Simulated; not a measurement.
# GaP− (doublet): SPW92, PBE, r2SCAN, PBE0, B3LYP, wB97M-V, B2PLYP, RPA-PBE over vertical spin and charge gaps, aug-cc-pVDZ, part 2 of 3

Gaussian basis; aug-cc-pVDZ, all electrons in the functionals, frozen cores in the correlation of double hybrids and RPA.

**16. B3LYP, charge -1, doublet**

Input file in.yaml:

```yaml
crystal:
  periodic: [false, false, false]
  atoms:
    - {symbol: P, position_ang: [0.000000, 0.000000, 0.000000]}
    - {symbol: Ga, position_ang: [0.000000, 0.000000, 2.129300]}
basis:
  gaussian: {orbitals: aug-cc-pVDZ}
total_charge: -1
magnetization: {spin_polarized: true, initial_magnetization: 1}
hamiltonian: {xc: {name: B3LYP}}
```

Command:

```sh
$ dft run in.yaml --threads 1 --pin off --events-out ev --progress --plain --max-ram 2393MiB
```

What it wrote (excerpt; [...] marks lines left out):

```text
Functional definition: B3LYP
  name "B3LYP"
  cite "Stephens, Devlin, Chabalowski & Frisch, J. Phys. Chem. 98, 11623 (1994) doi:10.1021/j100096a001"
  cite "Becke, Phys. Rev. A 38, 3098 (1988) doi:10.1103/PhysRevA.38.3098"
  cite "Lee, Yang & Parr, Phys. Rev. B 37, 785 (1988) doi:10.1103/PhysRevB.37.785"
  cite "Vosko, Wilk & Nusair, Can. J. Phys. 58, 1200 (1980) doi:10.1139/p80-159"
[...]
690 factors; integrals over basis functions are off by at most 5.3e-4 eV
[...]
mean field -61667.94284760 eV, -2266.2550996162 hartree, gradient 5.7e-6 eV, S^2 0.755552; 6 other end points of the search recorded, 0 dependent functions left out
reference -61667.94302612 eV, -2266.2551061767 hartree; 24, 23 occupied and 39, 40 virtual orbitals, 690 factors
Total energy: -61667.94302612 eV, -2266.2551061767 hartree
```

It took 9.5 s on 1 thread of Arm Neoverse V2, shared host.

From the report: ⟨S²⟩ of the determinant 0.756 (pure doublet: 0.75).

**17. B3LYP, charge -1, quartet**

Edit in.yaml of step 16 so:

```diff
@@ -8,3 +8,3 @@
 total_charge: -1
-magnetization: {spin_polarized: true, initial_magnetization: 1}
+magnetization: {spin_polarized: true, initial_magnetization: 3}
 hamiltonian: {xc: {name: B3LYP}}
```

Launched as before.

What it wrote (excerpt; [...] marks lines left out):

```text
Functional definition: B3LYP
  name "B3LYP"
  cite "Stephens, Devlin, Chabalowski & Frisch, J. Phys. Chem. 98, 11623 (1994) doi:10.1021/j100096a001"
  cite "Becke, Phys. Rev. A 38, 3098 (1988) doi:10.1103/PhysRevA.38.3098"
  cite "Lee, Yang & Parr, Phys. Rev. B 37, 785 (1988) doi:10.1103/PhysRevB.37.785"
  cite "Vosko, Wilk & Nusair, Can. J. Phys. 58, 1200 (1980) doi:10.1139/p80-159"
[...]
690 factors; integrals over basis functions are off by at most 5.3e-4 eV
[...]
mean field -61665.94901216 eV, -2266.1818275152 hartree, gradient 2.5e-5 eV, S^2 3.756241; 13 other end points of the search recorded, 0 dependent functions left out
reference -61665.94918417 eV, -2266.1818338365 hartree; 25, 22 occupied and 38, 41 virtual orbitals, 690 factors
Total energy: -61665.94918417 eV, -2266.1818338365 hartree
```

Run time: 29 s. Hardware: 1 thread of Arm Neoverse V2, shared host.

From the report: ⟨S²⟩ of the determinant 3.756 (pure quartet: 3.75).

From charge -1, doublet: +1.994 eV.

**18. B3LYP, charge 0, singlet**

Edit in.yaml of step 17 so:

```diff
@@ -7,4 +7,3 @@
   gaussian: {orbitals: aug-cc-pVDZ}
-total_charge: -1
-magnetization: {spin_polarized: true, initial_magnetization: 3}
+magnetization: {spin_polarized: true, initial_magnetization: 0}
 hamiltonian: {xc: {name: B3LYP}}
```

Launched as before.

What it wrote (excerpt; [...] marks lines left out):

```text
Functional definition: B3LYP
  name "B3LYP"
  cite "Stephens, Devlin, Chabalowski & Frisch, J. Phys. Chem. 98, 11623 (1994) doi:10.1021/j100096a001"
  cite "Becke, Phys. Rev. A 38, 3098 (1988) doi:10.1103/PhysRevA.38.3098"
  cite "Lee, Yang & Parr, Phys. Rev. B 37, 785 (1988) doi:10.1103/PhysRevB.37.785"
  cite "Vosko, Wilk & Nusair, Can. J. Phys. 58, 1200 (1980) doi:10.1139/p80-159"
[...]
690 factors; integrals over basis functions are off by at most 5.3e-4 eV
[...]
mean field -61665.66212732 eV, -2266.1712846920 hartree, gradient 2.1e-6 eV, S^2 1.011415; 16 other end points of the search recorded, 0 dependent functions left out
reference -61665.66230850 eV, -2266.1712913504 hartree; 23, 23 occupied and 40, 40 virtual orbitals, 690 factors
Total energy: -61665.66230850 eV, -2266.1712913504 hartree
```

Wall time 31 s (1 thread of Arm Neoverse V2, shared host).

From the report: ⟨S²⟩ of the determinant 1.011 (pure singlet: 0.00). The determinant is far from a pure spin state, so its energy mixes those of several spin states (harmless only where they are near-degenerate, as at dissociation).

From charge -1, doublet: +2.281 eV.

**19. B3LYP, charge 0, triplet**

Edit in.yaml of step 18 so:

```diff
@@ -7,3 +7,3 @@
   gaussian: {orbitals: aug-cc-pVDZ}
-magnetization: {spin_polarized: true, initial_magnetization: 0}
+magnetization: {spin_polarized: true, initial_magnetization: 2}
 hamiltonian: {xc: {name: B3LYP}}
```

Launched as before.

What it wrote (excerpt; [...] marks lines left out):

```text
Functional definition: B3LYP
  name "B3LYP"
  cite "Stephens, Devlin, Chabalowski & Frisch, J. Phys. Chem. 98, 11623 (1994) doi:10.1021/j100096a001"
  cite "Becke, Phys. Rev. A 38, 3098 (1988) doi:10.1103/PhysRevA.38.3098"
  cite "Lee, Yang & Parr, Phys. Rev. B 37, 785 (1988) doi:10.1103/PhysRevB.37.785"
  cite "Vosko, Wilk & Nusair, Can. J. Phys. 58, 1200 (1980) doi:10.1139/p80-159"
[...]
690 factors; integrals over basis functions are off by at most 5.3e-4 eV
[...]
mean field -61665.81181109 eV, -2266.1767854690 hartree, gradient 1.0e-5 eV, S^2 2.006705; 6 other end points of the search recorded, 0 dependent functions left out
reference -61665.81199367 eV, -2266.1767921786 hartree; 24, 22 occupied and 39, 41 virtual orbitals, 690 factors
Total energy: -61665.81199367 eV, -2266.1767921786 hartree
```

It took 8 s on 1 thread of Arm Neoverse V2, shared host.

From the report: ⟨S²⟩ of the determinant 2.007 (pure triplet: 2.00).

From charge -1, doublet: +2.131 eV.

**20. wB97M-V, charge -1, doublet**

Input file in.yaml:

```yaml
crystal:
  periodic: [false, false, false]
  atoms:
    - {symbol: P, position_ang: [0.000000, 0.000000, 0.000000]}
    - {symbol: Ga, position_ang: [0.000000, 0.000000, 2.129300]}
basis:
  gaussian: {orbitals: aug-cc-pVDZ}
total_charge: -1
magnetization: {spin_polarized: true, initial_magnetization: 1}
hamiltonian: {xc: {name: wB97M-V}}
output: {orbitals: {seedname: orbitals}}
```

Same command.

What it wrote (excerpt; [...] marks lines left out):

```text
Functional definition: wB97M-V
  name "wB97M-V"
  cite "Mardirossian & Head-Gordon, J. Chem. Phys. 144, 214110 (2016) doi:10.1063/1.4952647"
  cite "Becke, J. Chem. Phys. 107, 8554 (1997) doi:10.1063/1.475007"
  cite "Vydrov & Van Voorhis, J. Chem. Phys. 133, 244103 (2010) doi:10.1063/1.3521275"
  # Of w^i u^j: cxij and so on, Table III.
[...]
  gx(w, u) = 1 - cx + cx01*u + cx10*w
[...]
690 factors; integrals over basis functions are off by at most 5.3e-4 eV
255 factors; integrals over basis functions are off by at most 1.8e-5 eV
[...]
mean field -61662.62359849 eV, -2266.0596208171 hartree, gradient 1.7e-6 eV, S^2 0.759649; 3 other end points of the search recorded, 0 dependent functions left out
reference -61662.62364293 eV, -2266.0596224501 hartree; 24, 23 occupied and 39, 40 virtual orbitals, 690 factors
Total energy: -61662.62364293 eV, -2266.0596224501 hartree
```

Run time: 20 s. Hardware: 1 thread of Arm Neoverse V2, shared host; peak memory 0.29 GiB.

From the report: ⟨S²⟩ of the determinant 0.760 (pure doublet: 0.75).

**21. wB97M-V, charge -1, quartet**

Edit in.yaml of step 20 so:

```diff
@@ -8,3 +8,3 @@
 total_charge: -1
-magnetization: {spin_polarized: true, initial_magnetization: 1}
+magnetization: {spin_polarized: true, initial_magnetization: 3}
 hamiltonian: {xc: {name: wB97M-V}}
```

Launched as before.

What it wrote (excerpt; [...] marks lines left out):

```text
Functional definition: wB97M-V
  name "wB97M-V"
  cite "Mardirossian & Head-Gordon, J. Chem. Phys. 144, 214110 (2016) doi:10.1063/1.4952647"
  cite "Becke, J. Chem. Phys. 107, 8554 (1997) doi:10.1063/1.475007"
  cite "Vydrov & Van Voorhis, J. Chem. Phys. 133, 244103 (2010) doi:10.1063/1.3521275"
  # Of w^i u^j: cxij and so on, Table III.
[...]
  gx(w, u) = 1 - cx + cx01*u + cx10*w
[...]
690 factors; integrals over basis functions are off by at most 5.3e-4 eV
255 factors; integrals over basis functions are off by at most 1.8e-5 eV
[...]
mean field -61660.61275243 eV, -2265.9857235873 hartree, gradient 1.3e-5 eV, S^2 3.758294; 5 other end points of the search recorded, 0 dependent functions left out
reference -61660.61277267 eV, -2265.9857243310 hartree; 25, 22 occupied and 38, 41 virtual orbitals, 690 factors
Total energy: -61660.61277267 eV, -2265.9857243310 hartree
```

Run time: 29 s. Hardware: 1 thread of Arm Neoverse V2, shared host; peak memory 0.29 GiB.

From the report: ⟨S²⟩ of the determinant 3.758 (pure quartet: 3.75).

From charge -1, doublet: +2.011 eV.

**22. wB97M-V, charge 0, singlet**

Input file in.yaml:

```yaml
crystal:
  periodic: [false, false, false]
  atoms:
    - {symbol: P, position_ang: [0.000000, 0.000000, 0.000000]}
    - {symbol: Ga, position_ang: [0.000000, 0.000000, 2.129300]}
basis:
  gaussian: {orbitals: aug-cc-pVDZ}
magnetization: {spin_polarized: true, initial_magnetization: 0}
hamiltonian: {xc: {name: wB97M-V}}
output: {forces: true, orbitals: {seedname: orbitals}}
```

Launched as before.

What it wrote:

```text
Functional definition: wB97M-V
  name "wB97M-V"
  cite "Mardirossian & Head-Gordon, J. Chem. Phys. 144, 214110 (2016) doi:10.1063/1.4952647"
  cite "Becke, J. Chem. Phys. 107, 8554 (1997) doi:10.1063/1.475007"
  cite "Vydrov & Van Voorhis, J. Chem. Phys. 133, 244103 (2010) doi:10.1063/1.3521275"
  # Of w^i u^j: cxij and so on, Table III.
  parameter omega = 0.3/bohr
  parameter cx = 0.15
  parameter cx01 = 1.007
  parameter cx10 = 0.259
  parameter css00 = 0.443
  parameter css04 = -1.437
  parameter css10 = -4.535
  parameter css20 = -3.390
  parameter css43 = 4.278
  parameter cos00 = 1.000
  parameter cos10 = 1.358
  parameter cos20 = 2.924
  parameter cos21 = -8.812
  parameter cos60 = -1.390
  parameter cos61 = 9.142
  parameter b = 6.0
  parameter c = 0.01
  gx(w, u) = 1 - cx + cx01*u + cx10*w
  gss(w, u) = css00 + css04*u^4 + css10*w + css20*w^2 + css43*w^4*u^3
  gos(w, u) = cos00 + cos10*w + (cos20 + cos21*u)*w^2 + (cos60 + cos61*u)*w^6
  exchange = spin_sum(e_x_unif_sr(omega)*gx(b97_w, b97_u_x)) + cx*exact_x_sr(omega) + exact_x_lr(omega)
  correlation = spin_sum(e_c_pw_mod_same_spin*gss(b97_w, b97_u_same))
      + integral(e_c_pw_mod_opposite_spin*gos(b97_w_opposite, b97_u_opposite)) + vv10(b, c)
690 factors; integrals over basis functions are off by at most 5.3e-4 eV
255 factors; integrals over basis functions are off by at most 1.8e-5 eV
mean field evaluation 1: about -61657.0569 eV, gradient 1.7e1 eV
mean field evaluation 2: about -61653.7353 eV, gradient 2.7e1 eV
mean field evaluation 4: about -61659.7278 eV, gradient 4.7e-1 eV
mean field evaluation 8: about -61659.7295 eV, gradient 7.5e-3 eV
mean field evaluation 16: about -61659.8140 eV, gradient 6.4e-1 eV
mean field evaluation 32: about -61660.3975 eV, gradient 3.0e-5 eV
mean field evaluation 64: about -61659.7295 eV, gradient 2.4e-5 eV
mean field -61660.39749383 eV, -2265.9778129797 hartree, gradient 7.3e-6 eV, S^2 1.010764; 8 other end points of the search recorded, 0 dependent functions left out
the calculation of the forces begins
reference -61660.39753270 eV, -2265.9778144083 hartree; 23, 23 occupied and 40, 40 virtual orbitals, 690 factors
Total energy: -61660.39753270 eV, -2265.9778144083 hartree
Atom 0 at     0.000000     0.000000     0.000000 Å, force     0.000000    -0.000000    -1.362087 eV/Å
Atom 1 at     0.000000     0.000000     2.129300 Å, force     0.000000    -0.000000     1.362087 eV/Å
Dipole moment:    -0.000000     0.000000     0.474926 e Å
```

It took 44 s on 1 thread of Arm Neoverse V2, shared host; peak memory 0.28 GiB.

From the report: ⟨S²⟩ of the determinant 1.011 (pure singlet: 0.00). The determinant is far from a pure spin state, so its energy mixes those of several spin states (harmless only where they are near-degenerate, as at dissociation).

From charge -1, doublet: +2.226 eV.

**23. wB97M-V, charge 0, triplet**

Edit in.yaml of step 22 so:

```diff
@@ -7,3 +7,3 @@
   gaussian: {orbitals: aug-cc-pVDZ}
-magnetization: {spin_polarized: true, initial_magnetization: 0}
+magnetization: {spin_polarized: true, initial_magnetization: 2}
 hamiltonian: {xc: {name: wB97M-V}}
```

Launched as before.

What it wrote:

```text
Functional definition: wB97M-V
  name "wB97M-V"
  cite "Mardirossian & Head-Gordon, J. Chem. Phys. 144, 214110 (2016) doi:10.1063/1.4952647"
  cite "Becke, J. Chem. Phys. 107, 8554 (1997) doi:10.1063/1.475007"
  cite "Vydrov & Van Voorhis, J. Chem. Phys. 133, 244103 (2010) doi:10.1063/1.3521275"
  # Of w^i u^j: cxij and so on, Table III.
  parameter omega = 0.3/bohr
  parameter cx = 0.15
  parameter cx01 = 1.007
  parameter cx10 = 0.259
  parameter css00 = 0.443
  parameter css04 = -1.437
  parameter css10 = -4.535
  parameter css20 = -3.390
  parameter css43 = 4.278
  parameter cos00 = 1.000
  parameter cos10 = 1.358
  parameter cos20 = 2.924
  parameter cos21 = -8.812
  parameter cos60 = -1.390
  parameter cos61 = 9.142
  parameter b = 6.0
  parameter c = 0.01
  gx(w, u) = 1 - cx + cx01*u + cx10*w
  gss(w, u) = css00 + css04*u^4 + css10*w + css20*w^2 + css43*w^4*u^3
  gos(w, u) = cos00 + cos10*w + (cos20 + cos21*u)*w^2 + (cos60 + cos61*u)*w^6
  exchange = spin_sum(e_x_unif_sr(omega)*gx(b97_w, b97_u_x)) + cx*exact_x_sr(omega) + exact_x_lr(omega)
  correlation = spin_sum(e_c_pw_mod_same_spin*gss(b97_w, b97_u_same))
      + integral(e_c_pw_mod_opposite_spin*gos(b97_w_opposite, b97_u_opposite)) + vv10(b, c)
690 factors; integrals over basis functions are off by at most 5.3e-4 eV
255 factors; integrals over basis functions are off by at most 1.8e-5 eV
mean field evaluation 1: about -61659.5131 eV, gradient 1.1e1 eV
mean field evaluation 2: about -61659.8463 eV, gradient 9.5e0 eV
mean field evaluation 4: about -61660.5726 eV, gradient 3.1e-1 eV
mean field evaluation 8: about -61660.5747 eV, gradient 1.8e-2 eV
mean field evaluation 16: about -61660.5748 eV, gradient 1.2e-4 eV
mean field -61660.57476711 eV, -2265.9843276525 hartree, gradient 5.3e-6 eV, S^2 2.010811; 1 other end points of the search recorded, 0 dependent functions left out
the calculation of the forces begins
reference -61660.57480654 eV, -2265.9843291016 hartree; 24, 22 occupied and 39, 41 virtual orbitals, 690 factors
Total energy: -61660.57480654 eV, -2265.9843291016 hartree
Atom 0 at     0.000000     0.000000     0.000000 Å, force     0.000000    -0.000000    -1.573247 eV/Å
Atom 1 at     0.000000     0.000000     2.129300 Å, force     0.000000    -0.000000     1.573247 eV/Å
Dipole moment:    -0.000000     0.000000     0.448633 e Å
```

It took 18 s on 1 thread of Arm Neoverse V2, shared host; peak memory 0.29 GiB.

From the report: ⟨S²⟩ of the determinant 2.011 (pure triplet: 2.00).

From charge -1, doublet: +2.049 eV.

**24. B2PLYP, charge -1, doublet**

Input file in.yaml:

```yaml
crystal:
  periodic: [false, false, false]
  atoms:
    - {symbol: P, position_ang: [0.000000, 0.000000, 0.000000]}
    - {symbol: Ga, position_ang: [0.000000, 0.000000, 2.129300]}
basis:
  gaussian: {orbitals: aug-cc-pVDZ}
total_charge: -1
magnetization: {spin_polarized: true, initial_magnetization: 1}
hamiltonian: {xc: {name: B2PLYP}}
correlation: {electrons: outside_noble_gas}
```

Same command.

What it wrote (excerpt; [...] marks lines left out):

```text
Functional definition: B2PLYP
  name "B2PLYP"
  cite "Grimme, J. Chem. Phys. 124, 034108 (2006) doi:10.1063/1.2148954"
  cite "Becke, Phys. Rev. A 38, 3098 (1988) doi:10.1103/PhysRevA.38.3098"
  cite "Lee, Yang & Parr, Phys. Rev. B 37, 785 (1988) doi:10.1103/PhysRevB.37.785"
[...]
690 factors; integrals over basis functions are off by at most 5.3e-4 eV
[...]
mean field -61649.48280730 eV, -2265.5767056479 hartree, gradient 1.1e-6 eV, S^2 0.778772; 4 other end points of the search recorded, 0 dependent functions left out
19 core orbitals not correlated: weight in the atoms' cores, before any rotation towards them, 0.995 or more for the frozen orbitals, at most 0.006 for the correlated occupied ones
reference -61649.48291514 eV, -2265.5767096110 hartree; 5, 4 occupied and 39, 40 virtual orbitals, 690 factors
second order -5.64526755 eV of doubles, -0.00000000 eV of singles
Total energy: -61651.00713738 eV, -2265.6327237451 hartree
```

Wall time 14 s (1 thread of Arm Neoverse V2, shared host).

From the report: ⟨S²⟩ of the determinant 0.779 (pure doublet: 0.75).

**25. B2PLYP, charge -1, quartet**

Edit in.yaml of step 24 so:

```diff
@@ -8,3 +8,3 @@
 total_charge: -1
-magnetization: {spin_polarized: true, initial_magnetization: 1}
+magnetization: {spin_polarized: true, initial_magnetization: 3}
 hamiltonian: {xc: {name: B2PLYP}}
```

Same command.

What it wrote (excerpt; [...] marks lines left out):

```text
Functional definition: B2PLYP
  name "B2PLYP"
  cite "Grimme, J. Chem. Phys. 124, 034108 (2006) doi:10.1063/1.2148954"
  cite "Becke, Phys. Rev. A 38, 3098 (1988) doi:10.1103/PhysRevA.38.3098"
  cite "Lee, Yang & Parr, Phys. Rev. B 37, 785 (1988) doi:10.1103/PhysRevB.37.785"
[...]
690 factors; integrals over basis functions are off by at most 5.3e-4 eV
[...]
mean field -61647.76273513 eV, -2265.5134941618 hartree, gradient 1.3e-6 eV, S^2 3.762666; 11 other end points of the search recorded, 0 dependent functions left out
19 core orbitals not correlated: weight in the atoms' cores, before any rotation towards them, 0.991 or more for the frozen orbitals, at most 0.007 for the correlated occupied ones
reference -61647.76283923 eV, -2265.5134979874 hartree; 6, 3 occupied and 38, 41 virtual orbitals, 690 factors
second order -5.08374040 eV of doubles, -0.00000000 eV of singles
Total energy: -61649.13544914 eV, -2265.5639404711 hartree
```

Wall time 15 s (1 thread of Arm Neoverse V2, shared host).

From the report: ⟨S²⟩ of the determinant 3.763 (pure quartet: 3.75).

From charge -1, doublet: +1.872 eV.

**26. B2PLYP, charge 0, singlet**

Edit in.yaml of step 25 so:

```diff
@@ -7,4 +7,3 @@
   gaussian: {orbitals: aug-cc-pVDZ}
-total_charge: -1
-magnetization: {spin_polarized: true, initial_magnetization: 3}
+magnetization: {spin_polarized: true, initial_magnetization: 0}
 hamiltonian: {xc: {name: B2PLYP}}
```

The command is unchanged.

What it wrote (excerpt; [...] marks lines left out):

```text
Functional definition: B2PLYP
  name "B2PLYP"
  cite "Grimme, J. Chem. Phys. 124, 034108 (2006) doi:10.1063/1.2148954"
  cite "Becke, Phys. Rev. A 38, 3098 (1988) doi:10.1103/PhysRevA.38.3098"
  cite "Lee, Yang & Parr, Phys. Rev. B 37, 785 (1988) doi:10.1103/PhysRevB.37.785"
[...]
690 factors; integrals over basis functions are off by at most 5.3e-4 eV
[...]
mean field -61647.65299591 eV, -2265.5094613197 hartree, gradient 1.9e-6 eV, S^2 1.024856; 15 other end points of the search recorded, 0 dependent functions left out
19 core orbitals not correlated: weight in the atoms' cores, before any rotation towards them, 0.994 or more for the frozen orbitals, at most 0.005 for the correlated occupied ones
reference -61647.65310954 eV, -2265.5094654954 hartree; 4, 4 occupied and 40, 40 virtual orbitals, 690 factors
second order -4.74122831 eV of doubles, -0.00000000 eV of singles
Total energy: -61648.93324118 eV, -2265.5565094656 hartree
```

It took 30 s on 1 thread of Arm Neoverse V2, shared host.

From the report: ⟨S²⟩ of the determinant 1.025 (pure singlet: 0.00). The determinant is far from a pure spin state, so its energy mixes those of several spin states (harmless only where they are near-degenerate, as at dissociation).

From charge -1, doublet: +2.074 eV.

**27. B2PLYP, charge 0, triplet**

Edit in.yaml of step 26 so:

```diff
@@ -7,3 +7,3 @@
   gaussian: {orbitals: aug-cc-pVDZ}
-magnetization: {spin_polarized: true, initial_magnetization: 0}
+magnetization: {spin_polarized: true, initial_magnetization: 2}
 hamiltonian: {xc: {name: B2PLYP}}
```

Launched as before.

What it wrote (excerpt; [...] marks lines left out):

```text
Functional definition: B2PLYP
  name "B2PLYP"
  cite "Grimme, J. Chem. Phys. 124, 034108 (2006) doi:10.1063/1.2148954"
  cite "Becke, Phys. Rev. A 38, 3098 (1988) doi:10.1103/PhysRevA.38.3098"
  cite "Lee, Yang & Parr, Phys. Rev. B 37, 785 (1988) doi:10.1103/PhysRevB.37.785"
[...]
690 factors; integrals over basis functions are off by at most 5.3e-4 eV
[...]
mean field -61647.80243578 eV, -2265.5149531335 hartree, gradient 8.7e-6 eV, S^2 2.015757; 2 other end points of the search recorded, 0 dependent functions left out
19 core orbitals not correlated: weight in the atoms' cores, before any rotation towards them, 0.992 or more for the frozen orbitals, at most 0.007 for the correlated occupied ones
reference -61647.80255036 eV, -2265.5149573444 hartree; 5, 3 occupied and 39, 41 virtual orbitals, 690 factors
second order -4.86534951 eV of doubles, -0.00000000 eV of singles
Total energy: -61649.11619473 eV, -2265.5632328845 hartree
```

Wall time 7.5 s (1 thread of Arm Neoverse V2, shared host).

From the report: ⟨S²⟩ of the determinant 2.016 (pure triplet: 2.00).

From charge -1, doublet: +1.891 eV.

**28. RPA-PBE, charge -1, doublet**

Input file in.yaml:

```yaml
crystal:
  periodic: [false, false, false]
  atoms:
    - {symbol: P, position_ang: [0.000000, 0.000000, 0.000000]}
    - {symbol: Ga, position_ang: [0.000000, 0.000000, 2.129300]}
basis:
  gaussian: {orbitals: aug-cc-pVDZ}
total_charge: -1
magnetization: {spin_polarized: true, initial_magnetization: 1}
hamiltonian: {xc: {name: PBE}}
correlation: {method: rpa, electrons: outside_noble_gas}
```

Same command.

What it wrote (excerpt; [...] marks lines left out):

```text
Functional definition: PBE
  name "PBE"
  cite "Perdew, Burke & Ernzerhof, Phys. Rev. Lett. 77, 3865 (1996) doi:10.1103/PhysRevLett.77.3865"
  parent pbe
[...]
690 factors; integrals over basis functions are off by at most 5.3e-4 eV
[...]
mean field -61653.97569543 eV, -2265.7418162414 hartree, gradient 1.4e-6 eV, S^2 0.754060; 13 other end points of the search recorded, 0 dependent functions left out
19 core orbitals not correlated: weight in the atoms' cores, before any rotation towards them, 0.986 or more for the frozen orbitals, at most 0.011 for the correlated occupied ones
reference -61604.31010182 eV, -2263.9166393408 hartree; 5, 4 occupied and 39, 40 virtual orbitals, 690 factors
Total energy: -61612.84424776 eV, -2264.2302634192 hartree
```

Run time: 16 s. Hardware: 1 thread of Arm Neoverse V2, shared host.

From the report: ⟨S²⟩ of the determinant 0.754 (pure doublet: 0.75).

(Continued in part 3 of 3.)
